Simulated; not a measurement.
**Hf3Te2: Ge on a Hf site**

What does Ge on a Hf site do to the electrons of Hf3Te2? The defect is relaxed in a supercell and its densities are compared with the perfect crystal's.

Program: an electronic-structure code. Level of theory: DFT PBE, scalar-relativistic, plane waves, PAW. These are calculated values, not measurements.

## 1. Starting point

Symmetry: I4/mmm, No. 139, tetragonal system. The conventional cell has a = 3.684 Å, b = 3.684 Å, c = 18.717 Å, α = 90.00°, β = 90.00°, γ = 90.00°. Around Hf (site symmetry 4mm) lie 4 Te at 2.92 Å and 4 Hf at 3.13 Å. Hf (site symmetry 4/mmm) has 2 Te at 3.04 Å and 8 Hf at 3.13 Å as nearest neighbours. Around Te (site symmetry 4mm) lie 5 Hf at 2.92 to 3.04 Å.

Coordinates:

```cif
data_structure
_symmetry_space_group_name_H-M 'I4/mmm'
_symmetry_Int_Tables_number 139
_cell_length_a 3.6837
_cell_length_b 3.6837
_cell_length_c 18.7169
_cell_angle_alpha 90.000
_cell_angle_beta 90.000
_cell_angle_gamma 90.000
_cell_volume 253.97
loop_
_atom_site_label
_atom_site_type_symbol
_atom_site_symmetry_multiplicity
_atom_site_Wyckoff_symbol
_atom_site_fract_x
_atom_site_fract_y
_atom_site_fract_z
_atom_site_occupancy
Hf1 Hf 4 e 0.50000 0.50000 0.40760 1
Hf2 Hf 2 b 0.50000 0.50000 0.00000 1
Te1 Te 4 e 0.00000 0.00000 0.33752 1
```

The runs take a perfect supercell of 60 atoms; the defect goes to fractional position (0.849, 0.290, 0.105).

## 2. The perfect supercell

input.yaml

```yaml
crystal:
  lattice:
    - [-7.367304, -7.367304, 1.0e-06]
    - [5.525478, -1.841826, -9.358436]
    - [9.20913, -5.525478, 9.358435]
  atoms:
    - { symbol: Hf, position: [0.848734, 0.289873, 0.105063] }
    - { symbol: Hf, position: [0.682068, 0.956539, 0.771731] }
    - { symbol: Hf, position: [0.515401, 0.623206, 0.438397] }
    - { symbol: Hf, position: [0.848734, 0.789873, 0.605063] }
    - { symbol: Hf, position: [0.682068, 0.456539, 0.271731] }
    - { symbol: Hf, position: [0.348734, 0.289873, 0.105063] }
    - { symbol: Hf, position: [0.182068, 0.956539, 0.771731] }
    - { symbol: Hf, position: [0.515401, 0.123206, 0.938397] }
    - { symbol: Hf, position: [0.348734, 0.789873, 0.605063] }
    - { symbol: Hf, position: [0.015401, 0.623206, 0.438397] }
    - { symbol: Hf, position: [0.182068, 0.456539, 0.271731] }
    - { symbol: Hf, position: [0.015401, 0.123206, 0.938397] }
    - { symbol: Hf, position: [0.984599, 0.876794, 0.061603] }
    - { symbol: Hf, position: [0.817932, 0.543461, 0.728269] }
    - { symbol: Hf, position: [0.984599, 0.376794, 0.561603] }
    - { symbol: Hf, position: [0.651266, 0.210127, 0.394937] }
    - { symbol: Hf, position: [0.484599, 0.876794, 0.061603] }
    - { symbol: Hf, position: [0.817932, 0.043461, 0.228269] }
    - { symbol: Hf, position: [0.651266, 0.710127, 0.894937] }
    - { symbol: Hf, position: [0.317932, 0.543461, 0.728269] }
    - { symbol: Hf, position: [0.151266, 0.210127, 0.394937] }
    - { symbol: Hf, position: [0.484599, 0.376794, 0.561603] }
    - { symbol: Hf, position: [0.317932, 0.043461, 0.228269] }
    - { symbol: Hf, position: [0.151266, 0.710127, 0.894937] }
    - { symbol: Hf, position: [0.916667, 0.833333, 0.833334] }
    - { symbol: Hf, position: [0.75, 0.5, 0.5] }
    - { symbol: Hf, position: [0.583333, 0.166667, 0.166666] }
    - { symbol: Hf, position: [0.916667, 0.333333, 0.333334] }
    - { symbol: Hf, position: [0.75, 0.0, 0.0] }
    - { symbol: Hf, position: [0.416667, 0.833333, 0.833334] }
    - { symbol: Hf, position: [0.25, 0.5, 0.5] }
    - { symbol: Hf, position: [0.583333, 0.666667, 0.666666] }
    - { symbol: Hf, position: [0.416667, 0.333333, 0.333334] }
    - { symbol: Hf, position: [0.083333, 0.166667, 0.166666] }
    - { symbol: Hf, position: [0.25, 0.0, 0.0] }
    - { symbol: Hf, position: [0.083333, 0.666667, 0.666666] }
    - { symbol: Te, position: [0.943747, 0.549977, 0.225011] }
    - { symbol: Te, position: [0.777081, 0.216643, 0.891679] }
    - { symbol: Te, position: [0.943747, 0.049977, 0.725011] }
    - { symbol: Te, position: [0.610414, 0.88331, 0.558345] }
    - { symbol: Te, position: [0.443747, 0.549977, 0.225011] }
    - { symbol: Te, position: [0.777081, 0.716643, 0.391679] }
    - { symbol: Te, position: [0.610414, 0.38331, 0.058345] }
    - { symbol: Te, position: [0.277081, 0.216643, 0.891679] }
    - { symbol: Te, position: [0.110414, 0.88331, 0.558345] }
    - { symbol: Te, position: [0.443747, 0.049977, 0.725011] }
    - { symbol: Te, position: [0.277081, 0.716643, 0.391679] }
    - { symbol: Te, position: [0.110414, 0.38331, 0.058345] }
    - { symbol: Te, position: [0.889586, 0.61669, 0.941655] }
    - { symbol: Te, position: [0.722919, 0.283357, 0.608321] }
    - { symbol: Te, position: [0.556253, 0.950023, 0.274989] }
    - { symbol: Te, position: [0.889586, 0.11669, 0.441655] }
    - { symbol: Te, position: [0.722919, 0.783357, 0.108321] }
    - { symbol: Te, position: [0.389586, 0.61669, 0.941655] }
    - { symbol: Te, position: [0.222919, 0.283357, 0.608321] }
    - { symbol: Te, position: [0.556253, 0.450023, 0.774989] }
    - { symbol: Te, position: [0.389586, 0.11669, 0.441655] }
    - { symbol: Te, position: [0.056253, 0.950023, 0.274989] }
    - { symbol: Te, position: [0.222919, 0.783357, 0.108321] }
    - { symbol: Te, position: [0.056253, 0.450023, 0.774989] }
basis:
  ecutwfc: 420
  fft_grid_basis: typed
kpoints:
  mp_grid: { grid: [1, 1, 1] }
hamiltonian:
  xc: pbe
  pseudopotentials: { kind: paw }
scf:
  occupations: { method: gaussian, width: 0.05 }
output:
  forces: true
  stress: false
  eigenvalues: true
  bader: false
  write_density: true
  volumetric_format: npy
```

Started as:

```bash
$ dft run input.yaml --threads 8 --pin off --max-ram 16384MiB --backend cpu --events-out ev --progress --plain --runs-dir out
```

The log of the run, cut to the lines that bear on the results:

```text
Warning: the atoms were moved onto the symmetric positions of the space group found under crystal.symmetry.tolerance 1.0e-5 (fractional; no operation is sought that the atoms, as they stand in a round, miss by more than twice it, and no atom is moved by as much as it), and the run uses [...]
Warning: RAYON_NUM_THREADS=8 ignored (pool sized by the plan → 8); use --threads N
[...]
Pseudopotentials: kind: paw
Pseudopotential: Hf, paw, valence charge 26, recommended cutoff 420 eV (normal), Hf.paw
Pseudopotential: Te, paw, valence charge 16, recommended cutoff 420 eV (normal), Te.paw
Functional definition: PBE
[...]
Crystal: 60 atoms, lattice volume = 1523.848 Å³
Basis set: ecut = 420 eV, 29829 PW (Γ), exchange–correlation on 144×150×192 points (8 copies of the dense FFT grid, shifted against one another)
[...]
SCF iter   1: F=—  HF=-733524.582388 eV  |F-HF|=—  |Δ(HF+E_count)|=         —  Δρ=5.44e-3  dr2=2.06e0  ethr=1.77e-3  ⟨swp⟩=6.0  Hψ=2789  notcnv=0
[...]
SCF iter  10: F=-733524.362623 eV  HF=-733524.362623 eV  |F-HF|=1.09e-8  |Δ(HF+E_count)|=   1.56e-8  Δρ=1.10e-6  dr2=1.30e-8  ethr=7.58e-12  ⟨swp⟩=10.0  Hψ=3558  notcnv=0
[...]
SCF converged after 10 iterations
Free energy (F): -733524.362623 eV
[...]
E sigma→0 (E₀):  -733524.325204 eV
Entropy (-TS):   -0.074839 eV (-1.247 meV/atom)
Fermi energy:    15.417444 eV
[...]
--- Forces (eV/Å), atoms counted from 1 ---
  atom   1  Hf    -0.00645344    -0.03733565     0.24699725
  atom   2  Hf    -0.00645344    -0.03733565     0.24699725
  atom   3  Hf    -0.00645344    -0.03733565     0.24699725
  atom   4  Hf    -0.00645344    -0.03733565     0.24699725
  atom   5  Hf    -0.00645344    -0.03733565     0.24699725
  atom   6  Hf    -0.00645344    -0.03733565     0.24699725
  atom   7  Hf    -0.00645344    -0.03733565     0.24699725
  atom   8  Hf    -0.00645344    -0.03733565     0.24699725
[...]
--- Band table (eV) ---
[...]
```

Run time: 17 s. Hardware: 8 threads of Intel Xeon Platinum 8259CL at 2.50GHz (Skylake/Cascade Lake), shared host; peak memory 3.1 GiB.

## 3. Relaxing the defect cell


Changes to input.yaml since step 2:

```diff
@@ -6,3 +6,3 @@
   atoms:
-    - { symbol: Hf, position: [0.848734, 0.289873, 0.105063] }
+    - { symbol: Ge, position: [0.8479356651, 0.2906674369, 0.1077682095], spin: 0.5 }
     - { symbol: Hf, position: [0.682068, 0.956539, 0.771731] }
@@ -32,5 +32,5 @@
     - { symbol: Hf, position: [0.75, 0.5, 0.5] }
-    - { symbol: Hf, position: [0.583333, 0.166667, 0.166666] }
-    - { symbol: Hf, position: [0.916667, 0.333333, 0.333334] }
-    - { symbol: Hf, position: [0.75, 0.0, 0.0] }
+    - { symbol: Hf, position: [0.5843635178, 0.1677376744, 0.1653609083] }
+    - { symbol: Hf, position: [0.9206616067, 0.3315254999, 0.3306857913] }
+    - { symbol: Hf, position: [0.7498884665, -0.0003004393, 0.0004746254] }
     - { symbol: Hf, position: [0.416667, 0.833333, 0.833334] }
@@ -39,7 +39,7 @@
     - { symbol: Hf, position: [0.416667, 0.333333, 0.333334] }
-    - { symbol: Hf, position: [0.083333, 0.166667, 0.166666] }
+    - { symbol: Hf, position: [0.0817244371, 0.1664378167, 0.1688355856] }
     - { symbol: Hf, position: [0.25, 0.0, 0.0] }
     - { symbol: Hf, position: [0.083333, 0.666667, 0.666666] }
-    - { symbol: Te, position: [0.943747, 0.549977, 0.225011] }
-    - { symbol: Te, position: [0.777081, 0.216643, 0.891679] }
+    - { symbol: Te, position: [0.9458887125, 0.5505098114, 0.2235047658], spin: 0.5 }
+    - { symbol: Te, position: [0.7743938051, 0.2159122821, 0.8880196347], spin: 0.5 }
     - { symbol: Te, position: [0.943747, 0.049977, 0.725011] }
@@ -48,3 +48,3 @@
     - { symbol: Te, position: [0.777081, 0.716643, 0.391679] }
-    - { symbol: Te, position: [0.610414, 0.38331, 0.058345] }
+    - { symbol: Te, position: [0.614817593, 0.380243288, 0.0560588257], spin: 0.5 }
     - { symbol: Te, position: [0.277081, 0.216643, 0.891679] }
@@ -53,3 +53,3 @@
     - { symbol: Te, position: [0.277081, 0.716643, 0.391679] }
-    - { symbol: Te, position: [0.110414, 0.38331, 0.058345] }
+    - { symbol: Te, position: [0.1103955492, 0.3844044645, 0.057102204], spin: 0.5 }
     - { symbol: Te, position: [0.889586, 0.61669, 0.941655] }
@@ -66,2 +66,4 @@
     - { symbol: Te, position: [0.056253, 0.450023, 0.774989] }
+magnetization:
+  spin_polarized: true
 basis:
@@ -79,5 +81,10 @@
   stress: false
-  eigenvalues: true
+  eigenvalues: false
   bader: false
-  write_density: true
+  write_density: false
   volumetric_format: npy
+  populations: true
+relax:
+  adjacent_minimum: "off"
+  max_steps: 30
+  f_tol: 0.05
```

Started as:

```bash
$ dft run input.yaml --threads 8 --pin off --max-ram 16384MiB --backend cpu --events-out ev --progress --plain --runs-dir out
```

The log of the run:

```text
settings of this run that can trade accuracy for cost: output.eigenvalues: false. Do not mix this run's numbers with those of runs without the same settings; the input reference describes each key
Warning: RAYON_NUM_THREADS=8 ignored (pool sized by the plan → 8); use --threads N
Engine: dft, x86_64-unknown-linux-gnu
[... 1 set-up line as earlier in the session ...]
Pseudopotential: Ge, paw, valence charge 14, recommended cutoff 420 eV (normal), Ge.paw
[... 3 set-up lines as earlier in the session ...]
  parameter kappa = 0.804
  parameter beta = 0.06672455060314922
  exchange = pbe_x(kappa = kappa, mu = beta*pi^2/3)
  correlation = pbe_c(beta = beta)
Crystal: 60 atoms, lattice volume = 1523.848 Å³
Basis set: ecut = 420 eV, 29829 PW (Γ), exchange–correlation on 144×150×192 points (8 copies of the dense FFT grid, shifted against one another)
Bands: 787, of which v1, the nominal top of the filled ones, is band 654 counted from 1 (653 counted from 0)
Symmetry: 1 space group operations
Space group: P1 (ITA 1), of the structure as read, at distance tolerance 1.2e-4 Å
Magnetic group: BNS 1.1 (UNI 1), of the structure as read, at distance tolerance 1.2e-4 Å
k-points: 1
Non-local potential: Ge, projectors of the file, l = 0: 2, l = 1: 2, l = 2: 3, l = 3: 1
Non-local potential: Hf, projectors of the file, l = 0: 3, l = 1: 2, l = 2: 2, l = 3: 3
Non-local potential: Te, projectors of the file, l = 0: 2, l = 1: 2, l = 2: 2, l = 3: 2
PAW form: soft (Blöchl's): semilocal exchange-correlation on the pseudo side does not see the compensation charge
PAW one-centre angular grid: Ge, 590 points (default); XC on 64 Gauss nodes
PAW one-centre angular grid: Hf, 590 points (default); XC on 64 Gauss nodes
PAW one-centre angular grid: Te, 590 points (default); XC on 64 Gauss nodes
Initial density: superposition of atomic densities (chi_scale 0.1, normalization cell, long waves kept (reshape's long-wave potential 0.79 eV rms))
Starting moments: Σ|m| = 2.5 μB on 5 of 60 sites
Initial wavefunctions: pseudopotential atomic-orbital guess
Functional: x = pbe(κ = 0.804, μ = 0.2195149727645171), c = pbe(β = 0.06672455060314922)
SCF iter   1: F=—  HF=-722290.110441 eV  |F-HF|=—  |Δ(HF+E_count)|=         —  Δρ=5.16e-2 (↑5.16e-2 ↓5.08e-2)  dr2=2.01e3  dr2_m=5.59e-2  M=0.544 μB ∫|m|=1.113 μB  β_m=0.30  ethr=3.10e-3  ⟨swp⟩=6.0  Hψ=4960  notcnv=0  defer=112
Mixer restart at iter 1: flushing history
preconditioner: auto → Kerker (q_TF=auto, 2.660 Å⁻¹)  [metal: Δε(μ)=0.034 eV  Ē_g=21.006 eV  σ=0.050 eV  W_gap=0.36  n_scr=484 (ndim 8)  ℏωp=33.5 eV  f_vac=0.042  D(μ)=26.56/eV (n_scr^D=144)]
spin=Collinear: Kerker preconditioning applied to the charge; magnetization (m = ρ↑ − ρ↓) channel mixes plain (no charge-response kernel on spin).
SCF iter   2: F=—  HF=-722214.753651 eV  |F-HF|=—  |Δ(HF+E_count)|=    7.54e1  Δρ=3.68e-2 (↑3.68e-2 ↓3.62e-2)  dr2=1.20e3  dr2_m=3.65e-2  M=0.029 μB ∫|m|=0.968 μB  β_m=0.64  ethr=3.10e-3  ⟨swp⟩=2.0  Hψ=2609  notcnv=0  defer=247
preconditioner: auto → Resta (q_TF=auto, 2.660 Å⁻¹)  ε∞=5.6  [insulator: Δε(μ)=0.156 eV  Ē_g=12.491 eV  σ=0.050 eV  W_gap=0.97  n_scr=484 (ndim 8)  ℏωp=26.7 eV  f_vac=0.015  D(μ)=3.18/eV (n_scr^D=4)  ε∞_Penn≈5.6]
spin=Collinear: Resta preconditioning applied to the charge; magnetization (m = ρ↑ − ρ↓) channel mixes plain (no charge-response kernel on spin).
SCF iter   3: F=—  HF=-722103.521337 eV  |F-HF|=—  |Δ(HF+E_count)|=    1.11e2  Δρ=1.48e-2 (↑1.48e-2 ↓1.48e-2)  dr2=8.73e1  dr2_m=2.43e-3  M=-0.576 μB ∫|m|=0.997 μB  β_m=0.57  ethr=3.10e-3  ⟨swp⟩=4.0  Hψ=3461  notcnv=0  defer=248
SCF iter   4: F=—  HF=-722099.077215 eV  |F-HF|=—  |Δ(HF+E_count)|=    4.44e0  Δρ=1.22e-2 (↑1.21e-2 ↓1.22e-2)  dr2=1.12e2  dr2_m=2.04e-3  M=-0.307 μB ∫|m|=0.458 μB  β_m=0.51  ethr=3.10e-3  ⟨swp⟩=4.0  Hψ=3296  notcnv=0  defer=244
[... 162 lines left out ...]
    - { symbol: Hf, position: [0.08475247162228931, 0.6700321666543511, 0.6650945462697531] }
    - { symbol: Te, position: [0.9467418420692472, 0.5526742086722876, 0.22957644334926464] }
    - { symbol: Te, position: [0.7754428048826261, 0.2131437438479849, 0.8893294090547204] }
    - { symbol: Te, position: [0.9465527097232712, 0.05250377600592876, 0.7259218651181645] }
    - { symbol: Te, position: [0.6135993506299617, 0.8880379646456938, 0.5590999097061667] }
    - { symbol: Te, position: [0.4474048302167744, 0.5552667062125612, 0.22688537103438872] }
    - { symbol: Te, position: [0.7801183663096226, 0.7185743805007294, 0.390719591178744] }
    - { symbol: Te, position: [0.605040133123098, 0.38236328594366287, 0.05813554566157628] }
    - { symbol: Te, position: [0.27849618239073737, 0.21786449062019997, 0.8905482224708021] }
    - { symbol: Te, position: [0.11112572904965022, 0.8858386005946715, 0.5584223622603569] }
    - { symbol: Te, position: [0.4441742753612565, 0.050618460311208036, 0.7245489613091817] }
    - { symbol: Te, position: [0.2764521563396121, 0.7171907648096243, 0.38959527217636425] }
    - { symbol: Te, position: [0.11818214475830861, 0.3841462796315098, 0.05755289043814332] }
    - { symbol: Te, position: [0.8896658539958551, 0.6183390346358297, 0.9399423244852774] }
    - { symbol: Te, position: [0.7226104846982253, 0.28648466354299496, 0.6061812291419164] }
    - { symbol: Te, position: [0.5494996896624087, 0.9461895681996518, 0.27503884133725087] }
    - { symbol: Te, position: [0.8889659850036763, 0.11797227664038007, 0.4447448783829001] }
    - { symbol: Te, position: [0.7190144976946282, 0.7758893589487664, 0.10662287203483578] }
    - { symbol: Te, position: [0.387495338593831, 0.6178688054310785, 0.9389080874722051] }
    - { symbol: Te, position: [0.22043476965006417, 0.2834527122009719, 0.6048038491381006] }
    - { symbol: Te, position: [0.5565989900874954, 0.4523640040335547, 0.7752205458955835] }
    - { symbol: Te, position: [0.3904294862715525, 0.12091707763393811, 0.4415943403645555] }
    - { symbol: Te, position: [0.05807654901070176, 0.946334470035942, 0.2750643710628694] }
    - { symbol: Te, position: [0.22313189544696144, 0.785784238719401, 0.10594560506405784] }
    - { symbol: Te, position: [0.05461104295578228, 0.4526935297906736, 0.7720869130616617] }
--- Löwdin populations: 60 sites ---
  site symbol       q [e]    m [muB]
     0     Ge     14.2810     0.0000
     1     Hf     25.8699     0.0002
     2     Hf     25.8702     0.0002
     3     Hf     25.8710     0.0000
     4     Hf     25.8065     0.0001
     5     Hf     25.8763     0.0000
     6     Hf     25.8805    -0.0000
     7     Hf     25.7968     0.0001
     8     Hf     25.8723     0.0001
     9     Hf     25.8742     0.0001
    10     Hf     25.8064     0.0002
    11     Hf     25.8056     0.0001
    12     Hf     25.8569     0.0001
    13     Hf     25.8515     0.0001
    14     Hf     25.8871     0.0003
    15     Hf     25.8690     0.0000
    16     Hf     25.8542     0.0001
    17     Hf     25.8319     0.0001
    18     Hf     25.8876    -0.0000
    19     Hf     25.8622     0.0002
    20     Hf     25.8647     0.0001
    21     Hf     25.8662    -0.0000
    22     Hf     25.8600     0.0000
    23     Hf     25.8586     0.0001
    24     Hf     25.8738     0.0002
    25     Hf     25.8713     0.0003
    26     Hf     25.8823     0.0001
    27     Hf     25.8562    -0.0001
    28     Hf     25.8687     0.0000
    29     Hf     25.8538     0.0003
    30     Hf     25.8631     0.0006
    31     Hf     25.8564    -0.0001
    32     Hf     25.8575    -0.0002
    33     Hf     25.8798     0.0002
    34     Hf     25.8833    -0.0002
    35     Hf     25.8581    -0.0002
    36     Te     16.0566    -0.0000
    37     Te     16.0605    -0.0000
    38     Te     16.0060    -0.0000
    39     Te     16.0177    -0.0000
    40     Te     15.9912    -0.0000
    41     Te     16.0075    -0.0000
    42     Te     16.0499     0.0000
    43     Te     15.9973    -0.0000
    44     Te     16.0190    -0.0000
    45     Te     16.0100    -0.0000
    46     Te     16.0076    -0.0000
    47     Te     16.0589    -0.0000
    48     Te     16.0028    -0.0000
    49     Te     16.0104     0.0000
    50     Te     16.0071    -0.0000
    51     Te     16.0066     0.0000
    52     Te     16.0044    -0.0000
    53     Te     15.9948    -0.0000
    54     Te     16.0122    -0.0000
    55     Te     16.0145    -0.0000
    56     Te     16.0148    -0.0000
    57     Te     16.0030    -0.0000
    58     Te     16.0143    -0.0000
    59     Te     16.0187    -0.0000
  spilling = 0.003249 (of n_electrons = 1308.000000)
settings of this run that can trade accuracy for cost: output.eigenvalues: false. Do not mix this run's numbers with those of runs without the same settings; the input reference describes each key
```

Run time: 12 min. Hardware: 8 threads of Intel Xeon Platinum 8259CL at 2.50GHz (Skylake/Cascade Lake), shared host; peak memory 7.3 GiB.

```
step  energy from step 1 (eV)  largest force component (eV/Å)
   1                    0.000                           1.237
   2                   -0.629                           1.233
   3                   -1.007                           1.359
   4                   -1.319                           1.234
   5                   -1.549                           0.582
   6                   -1.619                           0.418
   7                   -1.680                           0.452
   8                   -1.701                           0.070
   9                   -1.712                           0.081
  10                   -1.719                           0.062
  11                   -1.723                           0.040
```

(Continued in part 2 of 2.)
